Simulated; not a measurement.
**HfO2: Mo on a Hf site**

Aim: put Mo on a Hf site into a supercell of HfO2, relax it, and see where its spin, its levels and any extra charge sit.

Program: an electronic-structure code. Level of theory: DFT PBE, scalar-relativistic, plane waves, PAW. These are calculated values, not measurements.

### Step 1. The structure to begin with

The structure is monoclinic, space group P2_1/c (No. 14). The conventional cell has a = 5.118 Å, b = 5.186 Å, c = 5.284 Å, α = 90.00°, β = 99.35°, γ = 90.00°. Around Hf (site symmetry 1) lie 7 O at 2.03 to 2.25 Å. Around O (site symmetry 1) lie 4 Hf at 2.14 to 2.25 Å. O (site symmetry 1) is surrounded by 3 Hf at 2.03 to 2.12 Å.

As a file:

```cif
data_structure
_symmetry_space_group_name_H-M 'P 1'
_symmetry_Int_Tables_number 1
_cell_length_a 8.4981
_cell_length_b 8.4981
_cell_length_c 9.4761
_cell_angle_alpha 108.209
_cell_angle_beta 110.817
_cell_angle_gamma 104.789
_cell_volume 553.51
loop_
_atom_site_label
_atom_site_type_symbol
_atom_site_fract_x
_atom_site_fract_y
_atom_site_fract_z
_atom_site_occupancy
Hf1 Hf 0.11790 0.87615 0.03375 1
Hf2 Hf 0.11790 0.37615 0.53375 1
Hf3 Hf 0.61790 0.37615 0.03375 1
Hf4 Hf 0.61790 0.87615 0.53375 1
Hf5 Hf 0.59240 0.58415 0.71625 1
Hf6 Hf 0.59240 0.08415 0.21625 1
Hf7 Hf 0.09240 0.08415 0.71625 1
Hf8 Hf 0.09240 0.58415 0.21625 1
Hf9 Hf 0.38210 0.12385 0.46625 1
Hf10 Hf 0.38210 0.62385 0.96625 1
Hf11 Hf 0.88210 0.62385 0.46625 1
Hf12 Hf 0.88210 0.12385 0.96625 1
Hf13 Hf 0.90760 0.41585 0.78375 1
Hf14 Hf 0.90760 0.91585 0.28375 1
Hf15 Hf 0.40760 0.91585 0.78375 1
Hf16 Hf 0.40760 0.41585 0.28375 1
O1 O 0.34530 0.88090 0.98430 1
O2 O 0.34530 0.38090 0.48430 1
O3 O 0.84530 0.38090 0.98430 1
O4 O 0.84530 0.88090 0.48430 1
O5 O 0.14660 0.86100 0.26570 1
O6 O 0.14660 0.36100 0.76570 1
O7 O 0.64660 0.36100 0.26570 1
O8 O 0.64660 0.86100 0.76570 1
O9 O 0.15470 0.11910 0.51570 1
O10 O 0.15470 0.61910 0.01570 1
O11 O 0.65470 0.61910 0.51570 1
O12 O 0.65470 0.11910 0.01570 1
O13 O 0.35340 0.13900 0.23430 1
O14 O 0.35340 0.63900 0.73430 1
O15 O 0.85340 0.63900 0.23430 1
O16 O 0.85340 0.13900 0.73430 1
O17 O 0.87130 0.66085 0.86375 1
O18 O 0.87130 0.16085 0.36375 1
O19 O 0.37130 0.16085 0.86375 1
O20 O 0.37130 0.66085 0.36375 1
O21 O 0.54710 0.50755 0.88625 1
O22 O 0.54710 0.00755 0.38625 1
O23 O 0.04710 0.00755 0.88625 1
O24 O 0.04710 0.50755 0.38625 1
O25 O 0.62870 0.33915 0.63625 1
O26 O 0.62870 0.83915 0.13625 1
O27 O 0.12870 0.83915 0.63625 1
O28 O 0.12870 0.33915 0.13625 1
O29 O 0.95290 0.49245 0.61375 1
O30 O 0.95290 0.99245 0.11375 1
O31 O 0.45290 0.99245 0.61375 1
O32 O 0.45290 0.49245 0.11375 1
```

The runs take a perfect supercell of 48 atoms; the defect goes to fractional position (0.118, 0.876, 0.034).

### Step 2. The perfect supercell

File input.yaml:

```yaml
crystal:
  lattice:
    - [4.259337, -5.1857, 5.213867]
    - [-4.259337, -5.1857, -5.213867]
    - [5.976663, 5.1857, -5.213867]
  atoms:
    - { symbol: Hf, position: [0.1179, 0.87615, 0.03375] }
    - { symbol: Hf, position: [0.1179, 0.37615, 0.53375] }
    - { symbol: Hf, position: [0.6179, 0.37615, 0.03375] }
    - { symbol: Hf, position: [0.6179, 0.87615, 0.53375] }
    - { symbol: Hf, position: [0.5924, 0.58415, 0.71625] }
    - { symbol: Hf, position: [0.5924, 0.08415, 0.21625] }
    - { symbol: Hf, position: [0.0924, 0.08415, 0.71625] }
    - { symbol: Hf, position: [0.0924, 0.58415, 0.21625] }
    - { symbol: Hf, position: [0.3821, 0.12385, 0.46625] }
    - { symbol: Hf, position: [0.3821, 0.62385, 0.96625] }
    - { symbol: Hf, position: [0.8821, 0.62385, 0.46625] }
    - { symbol: Hf, position: [0.8821, 0.12385, 0.96625] }
    - { symbol: Hf, position: [0.9076, 0.41585, 0.78375] }
    - { symbol: Hf, position: [0.9076, 0.91585, 0.28375] }
    - { symbol: Hf, position: [0.4076, 0.91585, 0.78375] }
    - { symbol: Hf, position: [0.4076, 0.41585, 0.28375] }
    - { symbol: O, position: [0.3453, 0.8809, 0.9843] }
    - { symbol: O, position: [0.3453, 0.3809, 0.4843] }
    - { symbol: O, position: [0.8453, 0.3809, 0.9843] }
    - { symbol: O, position: [0.8453, 0.8809, 0.4843] }
    - { symbol: O, position: [0.1466, 0.861, 0.2657] }
    - { symbol: O, position: [0.1466, 0.361, 0.7657] }
    - { symbol: O, position: [0.6466, 0.361, 0.2657] }
    - { symbol: O, position: [0.6466, 0.861, 0.7657] }
    - { symbol: O, position: [0.1547, 0.1191, 0.5157] }
    - { symbol: O, position: [0.1547, 0.6191, 0.0157] }
    - { symbol: O, position: [0.6547, 0.6191, 0.5157] }
    - { symbol: O, position: [0.6547, 0.1191, 0.0157] }
    - { symbol: O, position: [0.3534, 0.139, 0.2343] }
    - { symbol: O, position: [0.3534, 0.639, 0.7343] }
    - { symbol: O, position: [0.8534, 0.639, 0.2343] }
    - { symbol: O, position: [0.8534, 0.139, 0.7343] }
    - { symbol: O, position: [0.8713, 0.66085, 0.86375] }
    - { symbol: O, position: [0.8713, 0.16085, 0.36375] }
    - { symbol: O, position: [0.3713, 0.16085, 0.86375] }
    - { symbol: O, position: [0.3713, 0.66085, 0.36375] }
    - { symbol: O, position: [0.5471, 0.50755, 0.88625] }
    - { symbol: O, position: [0.5471, 0.00755, 0.38625] }
    - { symbol: O, position: [0.0471, 0.00755, 0.88625] }
    - { symbol: O, position: [0.0471, 0.50755, 0.38625] }
    - { symbol: O, position: [0.6287, 0.33915, 0.63625] }
    - { symbol: O, position: [0.6287, 0.83915, 0.13625] }
    - { symbol: O, position: [0.1287, 0.83915, 0.63625] }
    - { symbol: O, position: [0.1287, 0.33915, 0.13625] }
    - { symbol: O, position: [0.9529, 0.49245, 0.61375] }
    - { symbol: O, position: [0.9529, 0.99245, 0.11375] }
    - { symbol: O, position: [0.4529, 0.99245, 0.61375] }
    - { symbol: O, position: [0.4529, 0.49245, 0.11375] }
basis:
  ecutwfc: 420
  fft_grid_basis: typed
kpoints:
  mp_grid: { grid: [2, 2, 2] }
hamiltonian:
  xc: pbe
  pseudopotentials: { kind: paw }
scf:
  occupations: { method: gaussian, width: 0.05 }
output:
  forces: true
  stress: false
  eigenvalues: true
  bader: false
  write_density: true
  volumetric_format: npy
```

The run is started by

```
dft run input.yaml --threads 4 --pin off --max-ram 10240MiB --backend cpu --events-out ev --progress --plain --runs-dir out
```

The program printed, cut to the lines that bear on the results:

```text
Warning: RAYON_NUM_THREADS=4 ignored (pool sized by the plan → 4); use --threads N
[...]
Pseudopotentials: kind: paw
Pseudopotential: Hf, paw, valence charge 26, recommended cutoff 420 eV (normal), Hf.paw
Pseudopotential: O, paw, valence charge 6, recommended cutoff 420 eV (normal), O.paw
Functional definition: PBE
[...]
Crystal: 48 atoms, lattice volume = 553.513 Å³
Basis set: ecut = 420 eV, 10821 PW (Γ), exchange–correlation on 120×120×128 points (8 copies of the dense FFT grid, shifted against one another)
Bands: 365, of which v1, the nominal top of the filled ones, is band 304 counted from 1 (303 counted from 0)
Symmetry: 16 space group operations
Space group: P21/c (ITA 14), of the structure as read, at distance tolerance 8.2e-5 Å
[...]
SCF iter   9: F=-269786.525587 eV  HF=-269786.525587 eV  |F-HF|=6.00e-9  |Δ(HF+E_count)|=   1.89e-8  Δρ=9.21e-7  dr2=6.67e-9  ethr=1.64e-11  ⟨swp⟩=5.0  Hψ=7388  notcnv=0
[...]
SCF converged after 9 iterations
Free energy (F): -269786.525587 eV
[...]
E sigma→0 (E₀):  -269786.525587 eV
Fermi energy:    16.198265 eV
[...]
--- Forces (eV/Å), atoms counted from 1 ---
  atom   1  Hf     0.20656449    -0.00516085     0.09170652
  atom   2  Hf     0.20656449    -0.00516085     0.09170652
  atom   3  Hf     0.20656449    -0.00516085     0.09170652
  atom   4  Hf     0.20656449    -0.00516085     0.09170652
  atom   5  Hf    -0.20656449    -0.00516085    -0.09170652
  atom   6  Hf    -0.20656449    -0.00516085    -0.09170652
  atom   7  Hf    -0.20656449    -0.00516085    -0.09170652
  atom   8  Hf    -0.20656449    -0.00516085    -0.09170652
[...]
--- Band table (eV; the first three rows and the last of 6) ---
[...]
```

It took 17 s on 4 threads of AMD EPYC 9R14 (Zen 4), shared host; peak memory 4 GiB.

### Step 3. Relaxing the defect cell


input.yaml: that of step 2 with these lines changed.

```diff
@@ -6,3 +6,3 @@
   atoms:
-    - { symbol: Hf, position: [0.1179, 0.87615, 0.03375] }
+    - { symbol: Mo, position: [0.1178677085, 0.8780314283, 0.0312892389], spin: 0.5 }
     - { symbol: Hf, position: [0.1179, 0.37615, 0.53375] }
@@ -22,3 +22,3 @@
     - { symbol: Hf, position: [0.4076, 0.41585, 0.28375] }
-    - { symbol: O, position: [0.3453, 0.8809, 0.9843] }
+    - { symbol: O, position: [0.3432473873, 0.8771833807, 0.9822459691], spin: 0.5 }
     - { symbol: O, position: [0.3453, 0.3809, 0.4843] }
@@ -26,3 +26,3 @@
     - { symbol: O, position: [0.8453, 0.8809, 0.4843] }
-    - { symbol: O, position: [0.1466, 0.861, 0.2657] }
+    - { symbol: O, position: [0.1517896133, 0.8655656692, 0.2701672635], spin: 0.5 }
     - { symbol: O, position: [0.1466, 0.361, 0.7657] }
@@ -31,6 +31,6 @@
     - { symbol: O, position: [0.1547, 0.1191, 0.5157] }
-    - { symbol: O, position: [0.1547, 0.6191, 0.0157] }
+    - { symbol: O, position: [0.1600014687, 0.6205189002, 0.0192312161] }
     - { symbol: O, position: [0.6547, 0.6191, 0.5157] }
     - { symbol: O, position: [0.6547, 0.1191, 0.0157] }
-    - { symbol: O, position: [0.3534, 0.139, 0.2343] }
+    - { symbol: O, position: [0.3559976175, 0.146222679, 0.2363570713] }
     - { symbol: O, position: [0.3534, 0.639, 0.7343] }
@@ -38,3 +38,3 @@
     - { symbol: O, position: [0.8534, 0.139, 0.7343] }
-    - { symbol: O, position: [0.8713, 0.66085, 0.86375] }
+    - { symbol: O, position: [0.8717858782, 0.6564287783, 0.8650140786], spin: 0.5 }
     - { symbol: O, position: [0.8713, 0.16085, 0.36375] }
@@ -44,3 +44,3 @@
     - { symbol: O, position: [0.5471, 0.00755, 0.38625] }
-    - { symbol: O, position: [0.0471, 0.00755, 0.88625] }
+    - { symbol: O, position: [0.0436139502, 0.0110371065, 0.8873535088], spin: 0.5 }
     - { symbol: O, position: [0.0471, 0.50755, 0.38625] }
@@ -51,5 +51,7 @@
     - { symbol: O, position: [0.9529, 0.49245, 0.61375] }
-    - { symbol: O, position: [0.9529, 0.99245, 0.11375] }
+    - { symbol: O, position: [0.9497778801, 0.9905336599, 0.1117528826], spin: 0.5 }
     - { symbol: O, position: [0.4529, 0.99245, 0.61375] }
     - { symbol: O, position: [0.4529, 0.49245, 0.11375] }
+magnetization:
+  spin_polarized: true
 basis:
@@ -67,5 +69,10 @@
   stress: false
-  eigenvalues: true
+  eigenvalues: false
   bader: false
-  write_density: true
+  write_density: false
   volumetric_format: npy
+  populations: true
+relax:
+  adjacent_minimum: "off"
+  max_steps: 25
+  f_tol: 0.05
```

The run is started by

```
dft run input.yaml --threads 4 --pin off --max-ram 10240MiB --backend cpu --events-out ev --progress --plain --runs-dir out
```

The program printed:

```text
settings of this run that can trade accuracy for cost: output.eigenvalues: false. Do not mix this run's numbers with those of runs without the same settings; the input reference describes each key
Warning: RAYON_NUM_THREADS=4 ignored (pool sized by the plan → 4); use --threads N
Engine: dft, x86_64-unknown-linux-gnu
Pseudopotentials: kind: paw
Pseudopotential: Mo, paw, valence charge 14, recommended cutoff 420 eV (normal), Mo.paw
Pseudopotential: Hf, paw, valence charge 26, recommended cutoff 420 eV (normal), Hf.paw
Pseudopotential: O, paw, valence charge 6, recommended cutoff 420 eV (normal), O.paw
Functional definition: PBE
  parameter kappa = 0.804
  parameter beta = 0.06672455060314922
  exchange = pbe_x(kappa = kappa, mu = beta*pi^2/3)
  correlation = pbe_c(beta = beta)
Crystal: 48 atoms, lattice volume = 553.513 Å³
Basis set: ecut = 420 eV, 10821 PW (Γ), exchange–correlation on 120×120×128 points (8 copies of the dense FFT grid, shifted against one another)
Bands: 360, of which v1, the nominal top of the filled ones, is band 298 counted from 1 (297 counted from 0)
Symmetry: 1 space group operations
Space group: P1 (ITA 1), of the structure as read, at distance tolerance 8.2e-5 Å
Magnetic group: BNS 1.1 (UNI 1), of the structure as read, at distance tolerance 8.2e-5 Å
k-points: 8
Non-local potential: Mo, projectors of the file, l = 0: 3, l = 1: 2, l = 2: 2, l = 3: 1
Non-local potential: Hf, projectors of the file, l = 0: 3, l = 1: 2, l = 2: 2, l = 3: 3
Non-local potential: O, projectors of the file, l = 0: 2, l = 1: 2, l = 2: 1
PAW form: soft (Blöchl's): semilocal exchange-correlation on the pseudo side does not see the compensation charge
PAW one-centre angular grid: Mo, 590 points (default); XC on 64 Gauss nodes
PAW one-centre angular grid: Hf, 590 points (default); XC on 64 Gauss nodes
PAW one-centre angular grid: O, 110 points (default); XC on 64 Gauss nodes
Initial density: superposition of atomic densities (chi_scale 0.1, normalization cell, long waves kept (reshape's long-wave potential 0.36 eV rms))
Starting moments: Σ|m| = 3 μB on 6 of 48 sites
Initial wavefunctions: pseudopotential atomic-orbital guess
Functional: x = pbe(κ = 0.804, μ = 0.2195149727645171), c = pbe(β = 0.06672455060314922)
SCF iter   1: F=—  HF=-259024.023543 eV  |F-HF|=—  |Δ(HF+E_count)|=         —  Δρ=6.07e-2 (↑6.07e-2 ↓5.14e-2)  dr2=1.68e2  dr2_m=6.22e-1  M=0.183 μB ∫|m|=1.067 μB  β_m=0.30  ethr=3.10e-3  ⟨swp⟩=5.5  Hψ=17605  notcnv=0  defer=404
Mixer restart at iter 1: flushing history
preconditioner: auto → Kerker (q_TF=auto, 2.762 Å⁻¹)  [metal: Δε(μ)=0.020 eV  Ē_g=18.948 eV  σ=0.050 eV  W_gap=0.23  n_scr=202 (ndim 8)  ℏωp=37.5 eV  f_vac=0.007  D(μ)=12.01/eV (n_scr^D=74)]
spin=Collinear: Kerker preconditioning applied to the charge; magnetization (m = ρ↑ − ρ↓) channel mixes plain (no charge-response kernel on spin).
SCF iter   2: F=—  HF=-259019.470397 eV  |F-HF|=—  |Δ(HF+E_count)|=    4.55e0  Δρ=4.03e-2 (↑4.03e-2 ↓3.50e-2)  dr2=8.35e1  dr2_m=4.12e-1  M=0.279 μB ∫|m|=0.729 μB  β_m=0.56  ethr=3.10e-3  ⟨swp⟩=2.0  Hψ=11051  notcnv=0  defer=863
SCF iter   3: F=—  HF=-259013.455819 eV  |F-HF|=—  |Δ(HF+E_count)|=    6.01e0  Δρ=1.81e-2 (↑1.67e-2 ↓1.81e-2)  dr2=7.02e0  dr2_m=4.45e-1  M=0.001 μB ∫|m|=1.257 μB  β_m=0.55  ethr=3.10e-3  ⟨swp⟩=5.9  Hψ=14660  notcnv=0  defer=868
SCF iter   4: F=—  HF=-259014.318968 eV  |F-HF|=—  |Δ(HF+E_count)|=   8.63e-1  Δρ=1.05e-2 (↑9.61e-3 ↓1.05e-2)  dr2=2.51e0  dr2_m=1.37e-1  M=0.000 μB ∫|m|=1.291 μB  β_m=0.76  ethr=1.18e-3  ⟨swp⟩=3.2  Hψ=11334  notcnv=0  defer=873
SCF iter   5: F=—  HF=-259014.997303 eV  |F-HF|=—  |Δ(HF+E_count)|=   6.78e-1  Δρ=3.38e-3 (↑3.32e-3 ↓3.38e-3)  dr2=4.52e-1  dr2_m=9.46e-3  M=0.000 μB ∫|m|=1.358 μB  β_m=0.78  ethr=4.21e-4  ⟨swp⟩=4.8  Hψ=10894  notcnv=0  defer=873
SCF iter   6: F=—  HF=-259014.919568 eV  |F-HF|=—  |Δ(HF+E_count)|=   7.77e-2  Δρ=1.97e-3 (↑1.94e-3 ↓1.97e-3)  dr2=1.98e-1  dr2_m=2.02e-3  M=0.000 μB ∫|m|=1.357 μB  β_m=0.88  ethr=7.58e-5  ⟨swp⟩=2.2  Hψ=9791  notcnv=0  defer=894
[... 119 lines left out ...]
    - { symbol: O, position: [0.8446652962786924, 0.381548883810593, 0.9838433594356804] }
    - { symbol: O, position: [0.8444515649813688, 0.8818587730271175, 0.4837969461999668] }
    - { symbol: O, position: [0.14928250378508265, 0.8631479711773686, 0.2685808673170253] }
    - { symbol: O, position: [0.14722635545073848, 0.3623640059661736, 0.7685587260026265] }
    - { symbol: O, position: [0.6456721990854806, 0.3600030598944341, 0.26573339355738385] }
    - { symbol: O, position: [0.6475653356647919, 0.8610209204359129, 0.7664914989225495] }
    - { symbol: O, position: [0.1556116579149074, 0.11972909507894447, 0.5181512417253847] }
    - { symbol: O, position: [0.15625090732335994, 0.6275512984099308, 0.019917945321278163] }
    - { symbol: O, position: [0.655179158855599, 0.6190101477457426, 0.5157879906342231] }
    - { symbol: O, position: [0.6561048194696031, 0.11837583794168616, 0.01620639989353967] }
    - { symbol: O, position: [0.34946352655510754, 0.13634014183990392, 0.23040171455433936] }
    - { symbol: O, position: [0.3525563494747103, 0.638757349211968, 0.7326871916227697] }
    - { symbol: O, position: [0.8523161220117917, 0.6393106408001675, 0.23382245894714618] }
    - { symbol: O, position: [0.8555227526747249, 0.1387019184950022, 0.7369371745337274] }
    - { symbol: O, position: [0.8698630111968593, 0.6630245844818079, 0.8656908270832286] }
    - { symbol: O, position: [0.8677343383078481, 0.16051239383810048, 0.3602337816395129] }
    - { symbol: O, position: [0.3679770292866036, 0.16154878312389906, 0.8653694937526902] }
    - { symbol: O, position: [0.3670226657942796, 0.661342845560083, 0.364679265621668] }
    - { symbol: O, position: [0.5458782077223863, 0.5029471483386112, 0.8852651035852208] }
    - { symbol: O, position: [0.54933464745027, 0.005591997590011846, 0.3874694765647538] }
    - { symbol: O, position: [0.050529422917027236, -0.00104230608002015, 0.8889743789914346] }
    - { symbol: O, position: [0.046536658648726775, 0.5026434205042734, 0.3849606467499876] }
    - { symbol: O, position: [0.6340763048146688, 0.3398756122855078, 0.636520706927896] }
    - { symbol: O, position: [0.6320091996801565, 0.838935889275877, 0.13412448048350276] }
    - { symbol: O, position: [0.13227583686779348, 0.8390742964421514, 0.6338634661149813] }
    - { symbol: O, position: [0.13168672934121228, 0.33851243400884046, 0.13421513801480983] }
    - { symbol: O, position: [0.9526141328330815, 0.4955186637322203, 0.6130274354410684] }
    - { symbol: O, position: [0.9549317663697776, 0.9900645825685732, 0.11081570823343759] }
    - { symbol: O, position: [0.45402939246058394, 0.9981980505767405, 0.6151741376084631] }
    - { symbol: O, position: [0.4528160741399214, 0.4984215245693156, 0.11466648450882032] }
--- Löwdin populations: 48 sites ---
  site symbol       q [e]    m [muB]
     0     Mo     12.5948     1.6789
     1     Hf     24.5773     0.0006
     2     Hf     24.5773     0.0012
     3     Hf     24.5797     0.0013
     4     Hf     24.5872     0.0189
     5     Hf     24.5797     0.0055
     6     Hf     24.5810     0.0156
     7     Hf     24.5774     0.0046
     8     Hf     24.5799     0.0094
     9     Hf     24.5794     0.0041
    10     Hf     24.5757     0.0007
    11     Hf     24.5764     0.0071
    12     Hf     24.5781     0.0098
    13     Hf     24.5778     0.0143
    14     Hf     24.5800     0.0050
    15     Hf     24.5808     0.0051
    16      O      6.6789     0.0215
    17      O      6.6876     0.0016
    18      O      6.6851     0.0006
    19      O      6.6853     0.0008
    20      O      6.6742     0.0192
    21      O      6.6877     0.0004
    22      O      6.6848     0.0008
    23      O      6.6821     0.0013
    24      O      6.6842     0.0006
    25      O      6.6693     0.0011
    26      O      6.6842     0.0015
    27      O      6.6858     0.0000
    28      O      6.6830     0.0155
    29      O      6.6835     0.0007
    30      O      6.6828     0.0012
    31      O      6.6844     0.0006
    32      O      6.6385     0.0513
    33      O      6.6472     0.0003
    34      O      6.6391     0.0027
    35      O      6.6432     0.0012
    36      O      6.6435     0.0020
    37      O      6.6410     0.0025
    38      O      6.6367     0.0347
    39      O      6.6437    -0.0001
    40      O      6.6429     0.0013
    41      O      6.6425     0.0025
    42      O      6.6387    -0.0003
    43      O      6.6466     0.0018
    44      O      6.6385     0.0018
    45      O      6.6327     0.0154
    46      O      6.6447     0.0016
    47      O      6.6461    -0.0000
  spilling = 0.002565 (of n_electrons = 596.000000)
settings of this run that can trade accuracy for cost: output.eigenvalues: false. Do not mix this run's numbers with those of runs without the same settings; the input reference describes each key
```

Run time: 4.6 min. Hardware: 4 threads of AMD EPYC 9R14 (Zen 4), shared host; peak memory 6 GiB.

| step | energy from step 1 (eV) | largest force component (eV/Å) |
| --- | --- | --- |
| 1 | 0.000 | 1.493 |
| 2 | -0.290 | 0.453 |
| 3 | -0.387 | 0.175 |
| 4 | -0.402 | 0.112 |
| 5 | -0.411 | 0.036 |

(Continued in part 2 of 4.)
